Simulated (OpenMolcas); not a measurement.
# Re³⁺ among point charges: CASSCF and CASPT2 levels and susceptibility, part 2 of 2

How does a field of 4 point charges split the states of Re³⁺, and what χT follows?

OpenMolcas 26.06; ANO-RCC-VDZP, DKH2, active space 4 electrons in 5 orbitals (5d), orbitals: per spin and parity. Surroundings: 4 point charges of -1 e arranged as a tetrahedron (Td), 1.69 Å from the ion.

## Step 7: CASPT2: IPEA 0.25, imaginary shift 0.1 (closed shells correlated: 4f 5s 5p)

The input, a.inp:

```
>>> COPY JOB001 $Project.JobIph
&CASPT2
Multistate=5 1 2 3 4 5
NoMult
Frozen=23
IPEA=0.25
Imaginary=0.1
MaxIter=60
WThr=0.0 0.3 0.05
PrWF=0.5
NoMix
>>> COPY JOB002 $Project.JobIph
&CASPT2
Multistate=45 1 2 3 4 5 6 7 8 9 10 11 12 13 14 15 16 17 18 19 20 21 22
23 24 25 26 27 28 29 30 31 32 33 34 35 36 37 38 39 40 41 42 43 44 45
NoMult
Frozen=23
IPEA=0.25
Imaginary=0.1
MaxIter=60
WThr=0.0 0.3 0.05
PrWF=0.5
NoMix
>>> COPY JOB003 $Project.JobIph
&CASPT2
Multistate=50 1 2 3 4 5 6 7 8 9 10 11 12 13 14 15 16 17 18 19 20 21 22
23 24 25 26 27 28 29 30 31 32 33 34 35 36 37 38 39 40 41 42 43 44 45 46
47 48 49 50
NoMult
Frozen=23
IPEA=0.25
Imaginary=0.1
MaxIter=60
WThr=0.0 0.3 0.05
PrWF=0.5
NoMix
```

Command:

```bash
$ OMP_NUM_THREADS=1 MOLCAS_MEM=1689 MOLCAS_PROJECT=a pymolcas a.inp > a.log
```

The program printed:

```text
Orbital specifications:
      -----------------------

      Symmetry species                           1
                                                 a
      Frozen orbitals                           23
      Inactive orbitals                         11
      Active orbitals                            5
      Secondary orbitals                        29
      Deleted orbitals                           0
      Number of basis functions                 68
Type of calculation                        SS-CASPT2
      Fock operator                              state-specific
      IPEA shift                                 0.25
      Real shift                                 0.00
      Imaginary shift                            0.10
      The input orbitals will be transformed to quasi-canonical
Reference energy:      -16678.5947426564
      E2 (Non-variational):      -0.7641146081
      Shift correction:          -0.0001240257
      E2 (Variational):          -0.7642386339
      Total energy:          -16679.3589812903
      Residual norm:              0.0000008835
      Reference weight:           0.92574
      Contributions to the CASPT2 correlation energy
      Active & Virtual Only:         -0.0211799901
      One Inactive Excited:          -0.1493349880
      Two Inactive Excited:          -0.5935996300
Reference energy:      -16678.5947426564
      E2 (Non-variational):      -0.7641228387
      Shift correction:          -0.0001246112
      E2 (Variational):          -0.7642474499
      Total energy:          -16679.3589901063
      Residual norm:              0.0000007375
      Reference weight:           0.92572
      Contributions to the CASPT2 correlation energy
      Active & Virtual Only:         -0.0211897093
      One Inactive Excited:          -0.1493343870
      Two Inactive Excited:          -0.5935987424
::    CASPT2 Root  1     Total energy: -16679.35898129
::    CASPT2 Root  2     Total energy: -16679.35899011
::    CASPT2 Root  3     Total energy: -16679.35898212
::    CASPT2 Root  4     Total energy: -16679.33320150
::    CASPT2 Root  5     Total energy: -16679.33318151
Orbital specifications:
      -----------------------

      Symmetry species                           1
                                                 a
      Frozen orbitals                           23
      Inactive orbitals                         11
      Active orbitals                            5
      Secondary orbitals                        29
      Deleted orbitals                           0
      Number of basis functions                 68
Type of calculation                        SS-CASPT2
      Fock operator                              state-specific
      IPEA shift                                 0.25
      Real shift                                 0.00
      Imaginary shift                            0.10
      The input orbitals will be transformed to quasi-canonical
Reference energy:      -16678.5420372960
      E2 (Non-variational):      -0.7665015104
      Shift correction:          -0.0001872027
      E2 (Variational):          -0.7666887131
      Total energy:          -16679.3087260090
      Residual norm:              0.0000002909
      Reference weight:           0.92276
      Contributions to the CASPT2 correlation energy
      Active & Virtual Only:         -0.0262551126
      One Inactive Excited:          -0.1448564218
      Two Inactive Excited:          -0.5953899760
Reference energy:      -16678.5420372959
      E2 (Non-variational):      -0.7669604777
      Shift correction:          -0.0001949262
      E2 (Variational):          -0.7671554039
      Total energy:          -16679.3091926998
      Residual norm:              0.0000003404
      Reference weight:           0.92234
      Contributions to the CASPT2 correlation energy
      Active & Virtual Only:         -0.0265048387
      One Inactive Excited:          -0.1449738876
      Two Inactive Excited:          -0.5954817514
::    CASPT2 Root  1     Total energy: -16679.30872601
::    CASPT2 Root  2     Total energy: -16679.30919270
::    CASPT2 Root  3     Total energy: -16679.30851002
::    CASPT2 Root  4     Total energy: -16679.29835720
::    CASPT2 Root  5     Total energy: -16679.29806839
::    CASPT2 Root  6     Total energy: -16679.29819596
::    CASPT2 Root  7     Total energy: -16679.28837363
::    CASPT2 Root  8     Total energy: -16679.28760945
::    CASPT2 Root  9     Total energy: -16679.28856704
::    CASPT2 Root 10     Total energy: -16679.28351923
::    CASPT2 Root 11     Total energy: -16679.28358647
::    CASPT2 Root 12     Total energy: -16679.28346228
::    CASPT2 Root 13     Total energy: -16679.28103832
::    CASPT2 Root 14     Total energy: -16679.28090690
::    CASPT2 Root 15     Total energy: -16679.28164208
::    CASPT2 Root 16     Total energy: -16679.28201812
::    CASPT2 Root 17     Total energy: -16679.28210663
::    CASPT2 Root 18     Total energy: -16679.27046520
::    CASPT2 Root 19     Total energy: -16679.27050576
::    CASPT2 Root 20     Total energy: -16679.27062410
::    CASPT2 Root 21     Total energy: -16679.26273259
::    CASPT2 Root 22     Total energy: -16679.26284484
::    CASPT2 Root 23     Total energy: -16679.26285179
::    CASPT2 Root 24     Total energy: -16679.26065681
::    CASPT2 Root 25     Total energy: -16679.26040735
::    CASPT2 Root 26     Total energy: -16679.26539782
::    CASPT2 Root 27     Total energy: -16679.25045504
::    CASPT2 Root 28     Total energy: -16679.25296759
::    CASPT2 Root 29     Total energy: -16679.25301919
::    CASPT2 Root 30     Total energy: -16679.25307852
Orbital specifications:
      -----------------------

      Symmetry species                           1
                                                 a
      Frozen orbitals                           23
      Inactive orbitals                         11
      Active orbitals                            5
      Secondary orbitals                        29
      Deleted orbitals                           0
      Number of basis functions                 68
Type of calculation                        SS-CASPT2
      Fock operator                              state-specific
      IPEA shift                                 0.25
      Real shift                                 0.00
      Imaginary shift                            0.10
      The input orbitals will be transformed to quasi-canonical
Reference energy:      -16678.5315318222
      E2 (Non-variational):      -0.7624842659
      Shift correction:          -0.0001187068
      E2 (Variational):          -0.7626029727
      Total energy:          -16679.2941347949
      Residual norm:              0.0000005815
      Reference weight:           0.92656
      Contributions to the CASPT2 correlation energy
      Active & Virtual Only:         -0.0246754511
      One Inactive Excited:          -0.1426738435
      Two Inactive Excited:          -0.5951349714
Reference energy:      -16678.5108951509
      E2 (Non-variational):      -0.7655139264
      Shift correction:          -0.0001317973
      E2 (Variational):          -0.7656457237
      Total energy:          -16679.2765408746
      Residual norm:              0.0000000849
      Reference weight:           0.92508
      Contributions to the CASPT2 correlation energy
      Active & Virtual Only:         -0.0242314102
      One Inactive Excited:          -0.1469409228
      Two Inactive Excited:          -0.5943415934
::    CASPT2 Root  1     Total energy: -16679.29413479
::    CASPT2 Root  2     Total energy: -16679.27654087
::    CASPT2 Root  3     Total energy: -16679.27711416
::    CASPT2 Root  4     Total energy: -16679.27707520
::    CASPT2 Root  5     Total energy: -16679.25984034
::    CASPT2 Root  6     Total energy: -16679.25955194
::    CASPT2 Root  7     Total energy: -16679.25954519
::    CASPT2 Root  8     Total energy: -16679.25454885
::    CASPT2 Root  9     Total energy: -16679.25470124
::    CASPT2 Root 10     Total energy: -16679.25270216
::    CASPT2 Root 11     Total energy: -16679.25012959
::    CASPT2 Root 12     Total energy: -16679.25011542
::    CASPT2 Root 13     Total energy: -16679.25032072
::    CASPT2 Root 14     Total energy: -16679.24072511
::    CASPT2 Root 15     Total energy: -16679.24335226
::    CASPT2 Root 16     Total energy: -16679.24339089
::    CASPT2 Root 17     Total energy: -16679.24332959
::    CASPT2 Root 18     Total energy: -16679.23304813
::    CASPT2 Root 19     Total energy: -16679.23473334
::    CASPT2 Root 20     Total energy: -16679.23278167
::    CASPT2 Root 21     Total energy: -16679.22735807
::    CASPT2 Root 22     Total energy: -16679.22761908
::    CASPT2 Root 23     Total energy: -16679.23397007
::    CASPT2 Root 24     Total energy: -16679.23433700
::    CASPT2 Root 25     Total energy: -16679.23398925
::    CASPT2 Root 26     Total energy: -16679.21706332
::    CASPT2 Root 27     Total energy: -16679.21917539
::    CASPT2 Root 28     Total energy: -16679.21970826
::    CASPT2 Root 29     Total energy: -16679.21413018
::    CASPT2 Root 30     Total energy: -16679.20759467
```

This run: 37 s of run time, 1 thread of Arm Neoverse V1, shared host.

SS-CASPT2: lowest energy less the reference's lowest, -0.7642 hartree; reference weights 0.903 to 0.927.

Spin-free states, with their symmetry labels:

```
state  degeneracy  E (cm-1)  free-ion L (%)
  5T2           3         0         D (100)
   5E           2      5661         D (100)
  3T1           3     11012          H (55)
  3T2           3     13339          H (61)
  1A1           1     14233          G (50)
  3T1           3     15539          H (66)
  3T2           3     16562          G (69)
  3T1           3     16913          P (51)
   3E           2     17122          H (57)
  1T1           3     18013          I (64)
  3T2           3     19413          F (72)
  3A2           1     20540         F (100)
  3T1           3     21108          H (48)
   3E           2     21608          G (57)
  1T2           3     21802          I (92)
   1E           2     22904          G (67)
  3T2           3     23256          D (79)
  1A1           1     23326          I (50)
  3A1           1     23819         G (100)
  1T2           3     23878          I (49)
  3T1           3     25003          G (38)
  1T1           3     25377          G (63)
  1A2           1     25955          I (89)
   3E           2     26826          D (91)
```

With spin-orbit coupling:

```json
{"E (cm-1)": "0", "Degeneracy": "1", "Label": "A1", "2S+1": "5"}
{"E (cm-1)": "2960", "Degeneracy": "3", "Label": "T1", "2S+1": "5"}
{"E (cm-1)": "5120", "Degeneracy": "3", "Label": "T2", "2S+1": "5"}
{"E (cm-1)": "6280", "Degeneracy": "2", "Label": "E", "2S+1": "5"}
{"E (cm-1)": "7330", "Degeneracy": "3", "Label": "T1", "2S+1": "5"}
{"E (cm-1)": "8400", "Degeneracy": "3", "Label": "T2", "2S+1": "5"}
{"E (cm-1)": "11710", "Degeneracy": "1", "Label": "A1", "2S+1": "3"}
{"E (cm-1)": "11990", "Degeneracy": "1", "Label": "A2", "2S+1": "5"}
{"E (cm-1)": "12100", "Degeneracy": "2", "Label": "E", "2S+1": "5"}
{"E (cm-1)": "12300", "Degeneracy": "3", "Label": "T2", "2S+1": "5"}
{"E (cm-1)": "12370", "Degeneracy": "3", "Label": "T1", "2S+1": "5"}
{"E (cm-1)": "13580", "Degeneracy": "1", "Label": "A1", "2S+1": "5"}
{"E (cm-1)": "16490", "Degeneracy": "2", "Label": "E", "2S+1": "3"}
{"E (cm-1)": "16990", "Degeneracy": "3", "Label": "T1", "2S+1": "3"}
{"E (cm-1)": "17440", "Degeneracy": "3", "Label": "T2", "2S+1": "3"}
{"E (cm-1)": "18250", "Degeneracy": "1", "Label": "A2", "2S+1": "3"}
{"E (cm-1)": "18930", "Degeneracy": "3", "Label": "T1", "2S+1": "3"}
{"E (cm-1)": "19490", "Degeneracy": "3", "Label": "T2", "2S+1": "3"}
{"E (cm-1)": "19840", "Degeneracy": "1", "Label": "A1", "2S+1": "3"}
{"E (cm-1)": "20760", "Degeneracy": "3", "Label": "T1", "2S+1": "3"}
{"E (cm-1)": "21570", "Degeneracy": "2", "Label": "E", "2S+1": "3"}
{"E (cm-1)": "21850", "Degeneracy": "3", "Label": "T2", "2S+1": "3"}
{"E (cm-1)": "22310", "Degeneracy": "2", "Label": "E", "2S+1": "3"}
{"E (cm-1)": "22600", "Degeneracy": "3", "Label": "T2", "2S+1": "3"}
```

Powder χT (cm³ K/mol): 0.00 at 2 K, 0.00 at 5 K, 0.00 at 10 K, 0.01 at 20 K, 0.02 at 50 K, 0.04 at 100 K, 0.06 at 150 K, 0.08 at 200 K, 0.09 at 250 K, 0.11 at 300 K.

## Step 8: The methods side by side

A. CASSCF
B. SS-CASPT2, IPEA 0.25, imaginary shift 0.1 (closed shells correlated: 4f 5s 5p)

```
method  ground state  first state of that spin (cm-1)  first gap with spin-orbit (cm-1)  χT at 300 K
     A           5T2                          5E 5510                            2736.6         0.12
     B           5T2                          5E 5661                            2955.6         0.11
```

## Step 9: Summary of results

The summary covers parts 1 to 2.

| quantity | value |
| --- | --- |
| method | SS-CASPT2, IPEA 0.25, imaginary shift 0.1 (closed shells correlated: 4f 5s 5p) |
| spin-free ground state | 5T2, 3-fold in its orbital part |
| first state of the same spin within the active space | 5E at 5660 cm⁻¹ |
| lowest level | 1-fold A1 |
| next level | 2955.6 cm⁻¹ |
| χT at 300 K | 0.11 cm³ K/mol |
| effective moment at 300 K | 0.95 μB |

Cost by method:

```csv
method,time of its own steps,time with the reference
A. CASSCF,29 s,29 s
"B. SS-CASPT2, IPEA 0.25, imaginary shift 0.1, +4f 5s 5p",37 s,66 s
```

Times are of one thread on a shared host.

The spin-free ground state (5T2) comes to 100 % from free-ion D terms and keeps the highest spin of the shell. χT at 300 K is 0.11, against 3.01 cm³ K/mol for the spin alone, so spin-orbit coupling lowers it. An active space of the d shell alone favours high spin; real ions in strong fields can be low spin. CASPT2 does not keep the components of a term degenerate, and the means are used. The field of point charges can differ much from that of real complexes. This is an electrostatic model: the charges have no orbitals.
